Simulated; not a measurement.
# ZnMeF (CH3FZn): a spread of methods and bases

Aim: run ZnMeF (CH3FZn) under a spread of inputs, and see what each costs and gives.

The runs use an electronic-structure code, Gaussian basis; the settings change from run to run.

**1. The molecule**

An earlier PBE-D4 in a triple-zeta def2 set relaxation fixed the geometry.

6 atoms, charge 0, spin multiplicity 1.

Atoms are counted from 1 here; the program's logs count them from 0.

Bond lengths: Zn1–C2 1.917 Å, Zn1–F6 1.769 Å, C2–H3 1.098 Å, C2–H4 1.098 Å, C2–H5 1.098 Å. Angles: C2–Zn1–F6 180.0°, Zn1–C2–H3 110.0°, Zn1–C2–H4 110.0°, Zn1–C2–H5 110.0°, H3–C2–H4 109.0°, H3–C2–H5 109.0°, H4–C2–H5 109.0°.

Geometry (Å):

```mol
CH3FZn
  3D, bonds by distance, orders not assigned

  6  5  0  0  0  0  0  0  0  0999 V2000
   -0.0061    0.0031   -1.1706 Zn  0  0
    0.0039   -0.0020    0.7461 C   0  0
   -0.4497    0.9229    1.1262 H   0  0
    1.0354   -0.0714    1.1157 H   0  0
   -0.5682   -0.8604    1.1220 H   0  0
   -0.0153    0.0077   -2.9394 F   0  0
  1  2  8  0
  1  6  8  0
  2  3  8  0
  2  4  8  0
  2  5  8  0
M  END
```

**2. B97M-V/def2-mTZVP**

The input, in.yaml:

```yaml
crystal:
  periodic: [false, false, false]
  atoms:
    - {symbol: Zn, position_ang: [-0.006107, 0.003117, -1.170621]}
    - {symbol: C, position_ang: [0.003889, -0.001952, 0.746141]}
    - {symbol: H, position_ang: [-0.449694, 0.922876, 1.126171]}
    - {symbol: H, position_ang: [1.035422, -0.071359, 1.115733]}
    - {symbol: H, position_ang: [-0.568192, -0.860409, 1.121980]}
    - {symbol: F, position_ang: [-0.015327, 0.007728, -2.939414]}
basis:
  gaussian: {orbitals: def2-mTZVP}
hamiltonian: {xc: {name: B97M-V}}
scf: {omitted_lower_state_checks: [starts]}
output: {forces: true}
```

On the command line:

```
dft run in.yaml --threads 4 --pin off --events-out ev --progress --plain --max-ram 3916MiB
```

The program printed, cut to the lines that bear on the results:

```text
Functional definition: B97M-V
  name "B97M-V"
  cite "Mardirossian & Head-Gordon, J. Chem. Phys. 142, 074111 (2015) doi:10.1063/1.4907719"
  cite "Becke, J. Chem. Phys. 107, 8554 (1997) doi:10.1063/1.475007"
  cite "Vydrov & Van Voorhis, J. Chem. Phys. 133, 244103 (2010) doi:10.1063/1.3521275"
  # Of w^i u^j: cxij and so on, Table III.
[...]
  gx(w, u) = cx00 + cx01*u + cx02*u^2 + (cx10 + cx11*u)*w
  gss(w, u) = css00 + css02*u^2 + css10*w + (css32*w^3 + css42*w^4)*u^2
  gos(w, u) = cos00 + cos01*u + cos03*u^3 + cos10*w + cos32*w^3*u^2
[...]
      + integral(e_c_pw_mod_opposite_spin*gos(b97_w_opposite, b97_u_opposite)) + vv10(b, c)
[...]
837 factors; their error is unknown
[...]
mean field -52214.16469605 eV, -1918.8351605479 hartree, gradient 8.3e-6 eV, S^2 0.000000; 0 other end points of the search recorded, 0 dependent functions left out
[...]
reference -52214.16475304 eV, -1918.8351626423 hartree; 24, 24 occupied and 56, 56 virtual orbitals, 837 factors
Total energy: -52214.16475304 eV, -1918.8351626423 hartree
Atom 0 at    -0.006107     0.003117    -1.170621 Å, force    -0.003101     0.001598    -0.590988 eV/Å
Atom 1 at     0.003889    -0.001952     0.746141 Å, force     0.000899    -0.000817     0.150953 eV/Å
Atom 2 at    -0.449694     0.922876     1.126171 Å, force     0.159238    -0.323853    -0.035606 eV/Å
Atom 3 at     1.035422    -0.071359     1.115733 Å, force    -0.360658     0.024085    -0.031797 eV/Å
Atom 4 at    -0.568192    -0.860409     1.121980 Å, force     0.200813     0.300352    -0.033963 eV/Å
Atom 5 at    -0.015327     0.007728    -2.939414 Å, force     0.002809    -0.001364     0.541401 eV/Å
Dipole moment:     0.003001    -0.001501     0.575619 e Å
Checks for a lower state left out: starts
```

It took 5.5 s on 4 threads of Intel Xeon at 2.50GHz, shared host.

Largest force 0.591 eV/Å, dipole 2.76 D.

**3. BHLYP/def2-SVPD**

Options: finite nuclei, D3(BJ) with three-body dispersion.

Changes to in.yaml since step 2:

```diff
@@ -10,4 +10,4 @@
 basis:
-  gaussian: {orbitals: def2-mTZVP}
-hamiltonian: {xc: {name: B97M-V}}
+  gaussian: {orbitals: def2-SVPD, nuclear_model: gaussian}
+hamiltonian: {xc: {name: BHLYP}, dispersion: d3bjatm}
 scf: {omitted_lower_state_checks: [starts]}
```

The command is unchanged.

The program printed, cut to the lines that bear on the results:

```text
Functional definition: BHLYP
  name "BHLYP"
  cite "Becke, J. Chem. Phys. 98, 1372 (1993) doi:10.1063/1.464304"
  cite "Becke, Phys. Rev. A 38, 3098 (1988) doi:10.1103/PhysRevA.38.3098"
  cite "Lee, Yang & Parr, Phys. Rev. B 37, 785 (1988) doi:10.1103/PhysRevB.37.785"
[...]
975 factors; integrals over basis functions are off by at most 1.1e-3 eV
[...]
mean field -52211.31297683 eV, -1918.7303617994 hartree, gradient 7.5e-6 eV, S^2 0.000000; 0 other end points of the search recorded, 0 dependent functions left out
[...]
reference -52211.31314570 eV, -1918.7303680053 hartree; 24, 24 occupied and 77, 77 virtual orbitals, 975 factors
Total energy: -52211.42032047 eV, -1918.7343066056 hartree
Atom 0 at    -0.006107     0.003117    -1.170621 Å, force    -0.002184     0.001148    -0.416012 eV/Å
Atom 1 at     0.003889    -0.001952     0.746141 Å, force     0.001217    -0.000802     0.235578 eV/Å
Atom 2 at    -0.449694     0.922876     1.126171 Å, force     0.107701    -0.218755     0.009584 eV/Å
Atom 3 at     1.035422    -0.071359     1.115733 Å, force    -0.243339     0.016104     0.012152 eV/Å
Atom 4 at    -0.568192    -0.860409     1.121980 Å, force     0.135834     0.202678     0.010694 eV/Å
Atom 5 at    -0.015327     0.007728    -2.939414 Å, force     0.000772    -0.000372     0.148005 eV/Å
Dipole moment:     0.003208    -0.001603     0.615300 e Å
Checks for a lower state left out: starts
```

Wall time 4.2 s (4 threads of Intel Xeon at 2.50GHz, shared host).

Largest force 0.416 eV/Å, dipole 2.96 D.

**4. BHLYP/aug-cc-pVDZ**

Options: D3(BJ) with three-body dispersion, the search for lower states set to full.

Changes to in.yaml since step 3:

```diff
@@ -10,5 +10,5 @@
 basis:
-  gaussian: {orbitals: def2-SVPD, nuclear_model: gaussian}
+  gaussian: {orbitals: aug-cc-pVDZ}
 hamiltonian: {xc: {name: BHLYP}, dispersion: d3bjatm}
-scf: {omitted_lower_state_checks: [starts]}
+scf: {lower_state_search: full}
 output: {forces: true}
```

Same command.

The program printed, cut to the lines that bear on the results:

```text
Functional definition: BHLYP
  name "BHLYP"
  cite "Becke, J. Chem. Phys. 98, 1372 (1993) doi:10.1063/1.464304"
  cite "Becke, Phys. Rev. A 38, 3098 (1988) doi:10.1103/PhysRevA.38.3098"
  cite "Lee, Yang & Parr, Phys. Rev. B 37, 785 (1988) doi:10.1103/PhysRevB.37.785"
[...]
1315 factors; integrals over basis functions are off by at most 9.1e-4 eV
[...]
mean field -52222.40196218 eV, -1919.1378744945 hartree, gradient 4.2e-5 eV, S^2 0.000000; 2 other end points of the search recorded, 0 dependent functions left out
[...]
reference -52222.40214789 eV, -1919.1378813194 hartree; 24, 24 occupied and 108, 108 virtual orbitals, 1315 factors
Total energy: -52222.50932266 eV, -1919.1418199196 hartree
Atom 0 at    -0.006107     0.003117    -1.170621 Å, force    -0.002851     0.001469    -0.544219 eV/Å
Atom 1 at     0.003889    -0.001952     0.746141 Å, force     0.001523    -0.000951     0.294407 eV/Å
Atom 2 at    -0.449694     0.922876     1.126171 Å, force     0.116543    -0.237063    -0.033059 eV/Å
Atom 3 at     1.035422    -0.071359     1.115733 Å, force    -0.264040     0.017581    -0.030283 eV/Å
Atom 4 at    -0.568192    -0.860409     1.121980 Å, force     0.147026     0.219845    -0.031864 eV/Å
Atom 5 at    -0.015327     0.007728    -2.939414 Å, force     0.001799    -0.000881     0.345018 eV/Å
Dipole moment:     0.003170    -0.001584     0.608035 e Å
```

Wall time 13 s (4 threads of Intel Xeon at 2.50GHz, shared host).

Largest force 0.544 eV/Å, dipole 2.92 D.

**5. All runs side by side**

```csv
level,charge,multiplicity,geometry,functions,energy (eV),time
B97M-V/def2-mTZVP,0,1,relaxed,80,-52214.165,5.5 s
BHLYP/def2-SVPD,0,1,relaxed,101,-52211.420,4.2 s
BHLYP/aug-cc-pVDZ,0,1,relaxed,132,-52222.509,13 s
```

**6. Outcome**

```
                                         quantity                    value
                                             runs                        3
                                         quickest   BHLYP/def2-SVPD, 4.2 s
                                          slowest  BHLYP/aug-cc-pVDZ, 13 s
spread of total energies, same state and geometry                  11.1 eV
                  dipole, same state and geometry           2.76 to 2.96 D
```

In words: Run time spans a factor of 3, from BHLYP/def2-SVPD to BHLYP/aug-cc-pVDZ. The jobs differ in tasks and options as well as level. The totals spread over 11 eV; they can't be compared across methods or bases. At the PBE-D4/def2-TZVP geometry and in the same state, runs without warnings or point charges leave forces up to 0.59 eV/Å (B97M-V/def2-mTZVP). At that geometry and state the dipole changes by 7 % between the lowest and highest value.
